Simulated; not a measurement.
# C2H9GaO: trial inputs and their diagnosis

3 inputs were typed for C2H9GaO. Each is run as it stands; the log then has to tell whether the result can be used.

Method: the settings change from run to run; program: unnamed code, Gaussian basis.

### 1 The molecule

The geometry comes from an earlier relaxation with PBE0-D4 in a triple-zeta def2 set; it is a stationary point, not always the lowest conformer.

SMILES `C[O+](C)[GaH3-]`, 13 atoms, charge 0, spin multiplicity 1.

Atoms are counted from 1 here; the program's logs count them from 0.

Bond lengths: C1–O2 1.419 Å, C1–H5 1.088 Å, C1–H6 1.094 Å, C1–H7 1.095 Å, O2–C3 1.419 Å, O2–Ga4 2.141 Å, C3–H8 1.094 Å, C3–H9 1.095 Å, C3–H10 1.088 Å, Ga4–H11 1.577 Å, Ga4–H12 1.577 Å, Ga4–H13 1.583 Å. Angles: O2–C1–H5 107.2°, O2–C1–H6 109.6°, O2–C1–H7 110.6°, H5–C1–H6 109.9°, H5–C1–H7 109.7°, H6–C1–H7 109.8°, C1–O2–C3 112.7°, C1–O2–Ga4 114.7°, C3–O2–Ga4 114.8°, O2–C3–H8 109.6°, O2–C3–H9 110.6°, O2–C3–H10 107.2°, H8–C3–H9 109.8°, H8–C3–H10 109.9°, H9–C3–H10 109.7°, O2–Ga4–H11 96.8°, O2–Ga4–H12 96.8°, O2–Ga4–H13 96.2° and more.

Geometry (Å):

```xyz
13
C2H9GaO
C    -0.1277    1.2081   -0.8203
O    -0.3727    0.2146    0.1629
C     0.3617    0.4331    1.3573
Ga   -0.3232   -1.7977   -0.5653
H    -0.7489    0.9679   -1.6810
H    -0.4011    2.1906   -0.4257
H     0.9270    1.2063   -1.1144
H     0.0947    1.4057    1.7799
H     1.4379    0.3970    1.1592
H     0.0896   -0.3601    2.0510
H    -1.3553   -1.5957   -1.7398
H    -0.7807   -2.4914    0.7745
H     1.2190   -1.8132   -0.9233
```

### 2 Try 1

The input, in.yaml:

```yaml
crystal:
  periodic: [false, false, false]
  atoms:
    - {symbol: C, position_ang: [-0.127679, 1.208100, -0.820334]}
    - {symbol: O, position_ang: [-0.372667, 0.214585, 0.162865]}
    - {symbol: C, position_ang: [0.361677, 0.433063, 1.357339]}
    - {symbol: Ga, position_ang: [-0.323243, -1.797721, -0.565297]}
    - {symbol: H, position_ang: [-0.748912, 0.967934, -1.681010]}
    - {symbol: H, position_ang: [-0.401107, 2.190618, -0.425734]}
    - {symbol: H, position_ang: [0.927022, 1.206293, -1.114378]}
    - {symbol: H, position_ang: [0.094716, 1.405696, 1.779869]}
    - {symbol: H, position_ang: [0.389564, -0.310141, 2.350968]}
    - {symbol: H, position_ang: [0.089564, -0.360141, 2.050968]}
    - {symbol: H, position_ang: [-1.355284, -1.595673, -1.739840]}
    - {symbol: H, position_ang: [-0.780719, -2.491390, 0.774501]}
    - {symbol: H, position_ang: [1.219014, -1.813169, -0.923314]}
basis:
  gaussian: {orbitals: cc-pVTZ}
hamiltonian: {xc: {name: CAM-B3LYP}}
```

Run with:

```sh
$ dft run in.yaml --threads 4 --pin off --events-out ev --progress --plain --max-ram 10444MiB
```

The program printed:

```text
Functional definition: CAM-B3LYP
  name "CAM-B3LYP"
  cite "Yanai, Tew & Handy, Chem. Phys. Lett. 393, 51 (2004) doi:10.1016/j.cplett.2004.06.011"
  cite "Iikura, Tsuneda, Yanai & Hirao, J. Chem. Phys. 115, 3540 (2001) doi:10.1063/1.1383587"
  cite "Becke, Phys. Rev. A 38, 3098 (1988) doi:10.1103/PhysRevA.38.3098"
  cite "Lee, Yang & Parr, Phys. Rev. B 37, 785 (1988) doi:10.1103/PhysRevB.37.785"
  cite "Vosko, Wilk & Nusair, Can. J. Phys. 58, 1200 (1980) doi:10.1139/p80-159"
  parameter alpha = 0.19
  parameter beta = 0.46
  parameter omega = 0.33/bohr
  parameter ac = 0.81
  # Exact exchange under (alpha + beta erf(omega r))/r, Becke's under what is left of 1/r.
  exchange = (1 - alpha - beta)*b88_x + beta*b88_x_sr(omega) + alpha*exact_x + beta*exact_x_lr(omega)
  correlation = (1 - ac)*vwn5_c + ac*lyp_c
1427 factors; their error is unknown
380 factors; integrals over basis functions are off by at most 8.0e-6 eV
mean field evaluation 1: about -56634.4794 eV, gradient 4.0e1 eV
mean field evaluation 2: about -56635.0836 eV, gradient 3.8e1 eV
mean field evaluation 4: about -56637.6368 eV, gradient 2.4e0 eV
mean field evaluation 8: about -56637.6443 eV, gradient 1.5e-1 eV
mean field evaluation 16: about -56637.7781 eV, gradient 2.8e-4 eV
mean field -56637.77805619 eV, -2081.3999531002 hartree, gradient 1.6e-5 eV, S^2 0.000000; 0 other end points of the search recorded, 0 dependent functions left out
reference -56637.77820157 eV, -2081.3999584429 hartree; 30, 30 occupied and 229, 229 virtual orbitals, 1427 factors
Total energy: -56637.77820157 eV, -2081.3999584429 hartree
```

It took 3.7 s on 4 threads of Arm Neoverse V2, shared host; peak memory 0.64 GiB.

What is wrong: The run converged, but a converged run isn't a right one. One atom was put on top of another. The shortest distance is 0.43 Å (H9–H10), against 1.09 Å in the relaxed molecule. Its energy is no property of the relaxed molecule. To mend it, restore the atom's position.

### 3 Try 2

The input, in.yaml:

```yaml
crystal:
  periodic: [false, false, false]
  atoms:
    - {symbol: C, position_ang: [-0.127679, 1.208100, -0.820334]}
    - {symbol: O, position_ang: [-0.372667, 0.214585, 0.162865]}
    - {symbol: C, position_ang: [0.361677, 0.433063, 1.357339]}
    - {symbol: Ga, position_ang: [-0.323243, -1.797721, -0.565297]}
    - {symbol: H, position_ang: [-0.748912, 0.967934, -1.681010]}
    - {symbol: H, position_ang: [-0.401107, 2.190618, -0.425734]}
    - {symbol: H, position_ang: [0.927022, 1.206293, -1.114378]}
    - {symbol: H, position_ang: [0.094716, 1.405696, 1.779869]}
    - {symbol: H, position_ang: [1.437920, 0.397004, 1.159166]}
    - {symbol: H, position_ang: [0.089564, -0.360141, 2.050968]}
    - {symbol: H, position_ang: [-1.355284, -1.595673, -1.739840]}
    - {symbol: H, position_ang: [-0.780719, -2.491390, 0.774501]}
    - {symbol: H, position_ang: [1.219014, -1.813169, -0.923314]}
basis:
  gaussian: {orbitals: STO-3G}
magnetization: {spin_polarized: true, initial_magnetization: 3}
hamiltonian: {xc: {name: B3LYP}}
```

Same command.

The program printed:

```text
Error: a molecule whose nuclei and cores have a total charge of 60 cannot have a net charge of 0 together with 3 unpaired electrons
```

Run time: 0.05 s. Hardware: 4 threads of Arm Neoverse V2, shared host.

Diagnosis: The program refused the input. The number of unpaired electrons doesn't fit the electron count. Fix: make charge and initial_magnetization agree: an even electron count takes an even number of unpaired electrons.

### 4 Try 3

The input, in.yaml:

```yaml
crystal:
  periodic: [false, false, false]
  atoms:
    - {symbol: C, position_ang: [0.052389, 3.088159, -1.138204]}
    - {symbol: O, position_ang: [-0.722004, 0.715340, 0.813369]}
    - {symbol: C, position_ang: [0.699208, 0.823470, 3.645349]}
    - {symbol: Ga, position_ang: [-1.143511, -3.934743, -1.523225]}
    - {symbol: H, position_ang: [-1.642670, 2.262342, -3.637311]}
    - {symbol: H, position_ang: [-0.789198, 5.059499, -0.465705]}
    - {symbol: H, position_ang: [1.693304, 3.189903, -2.702531]}
    - {symbol: H, position_ang: [0.627663, 3.142054, 3.535809]}
    - {symbol: H, position_ang: [3.225868, 0.804662, 2.356128]}
    - {symbol: H, position_ang: [0.113305, -0.821723, 4.702143]}
    - {symbol: H, position_ang: [-3.272588, -3.936547, -4.247013]}
    - {symbol: H, position_ang: [-1.708013, -5.680810, 2.119885]}
    - {symbol: H, position_ang: [2.338301, -4.173960, -1.853448]}
basis:
  gaussian: {orbitals: cc-pVTZ}
hamiltonian: {xc: {name: SVWN5}}
output: {forces: true}
```

Launched as before.

The program printed (excerpt; [...] marks lines left out):

```text
Functional definition: SVWN5
  name "SVWN5"
  cite "Dirac, Proc. Camb. Phil. Soc. 26, 376 (1930) doi:10.1017/S0305004100016108"
  cite "Slater, Phys. Rev. 81, 385 (1951) doi:10.1103/PhysRev.81.385"
  cite "Vosko, Wilk & Nusair, Can. J. Phys. 58, 1200 (1980) doi:10.1139/p80-159"
[...]
1398 factors; their error is unknown
[...]
mean field -56481.51049233 eV, -2075.6572260504 hartree, gradient 2.6e-6 eV, S^2 0.000000; 8 other end points of the search recorded, 0 dependent functions left out
[...]
reference -56481.51057049 eV, -2075.6572289227 hartree; 30, 30 occupied and 229, 229 virtual orbitals, 1398 factors
Total energy: -56481.51057049 eV, -2075.6572289227 hartree
Atom 0 at     0.052389     3.088159    -1.138204 Å, force    -0.020282     1.172177    -1.070088 eV/Å
Atom 1 at    -0.722004     0.715340     0.813369 Å, force     0.604124     0.511763     0.424876 eV/Å
[...]
Atom 3 at    -1.143511    -3.934743    -1.523225 Å, force     0.177863    -0.039887    -0.317802 eV/Å
Atom 4 at    -1.642670     2.262342    -3.637311 Å, force     0.341167     0.169129     0.613507 eV/Å
Atom 5 at    -0.789198     5.059499    -0.465705 Å, force     0.975573    -1.961012    -0.693393 eV/Å
Atom 6 at     1.693304     3.189903    -2.702531 Å, force    -1.508356     0.015367     1.649731 eV/Å
Atom 7 at     0.627663     3.142054     3.535809 Å, force    -0.172094    -1.930622     0.331474 eV/Å
Atom 8 at     3.225868     0.804662     2.356128 Å, force    -1.013551    -0.090179     0.587455 eV/Å
Atom 9 at     0.113305    -0.821723     4.702143 Å, force     0.664301     2.316114    -1.208930 eV/Å
Atom 10 at    -3.272588    -3.936547    -4.247013 Å, force     0.375122     0.001217     0.515807 eV/Å
Atom 11 at    -1.708013    -5.680810     2.119885 Å, force     0.026715     0.106735    -0.220156 eV/Å
Atom 12 at     2.338301    -4.173960    -1.853448 Å, force    -0.562048     0.033922     0.063383 eV/Å
Dipole moment:    -0.017638    -0.577108     0.031208 e Å
```

Wall time 13 s (4 threads of Arm Neoverse V2, shared host).

Diagnosis: It ended without an error, which proves nothing about the input. The geometry is stretched to more than twice its size. The shortest distance is 2.04 Å (C3–H10), against 1.09 Å in the relaxed molecule. Its coordinates are also moved off the relaxed structure. Its energy is no property of the relaxed molecule. To mend it, use the relaxed coordinates.

### 5 Summary

| try | level | ended | cause | time |
| --- | --- | --- | --- | --- |
| 1 | CAM-B3LYP/cc-pVTZ | converged | one atom was put on top of another | 3.7 s |
| 2 | B3LYP/STO-3G | refused | the number of unpaired electrons doesn't fit the electron count | 0.05 s |
| 3 | SVWN5/cc-pVTZ | converged | the geometry is stretched to more than twice its size | 13 s |

**Reading.** 2 converged, 1 refused. A refusal costs next to no computing time. The dangerous case is the input that converges on a wrong geometry, charge, spin, basis or grid: often only a look at the input shows it.
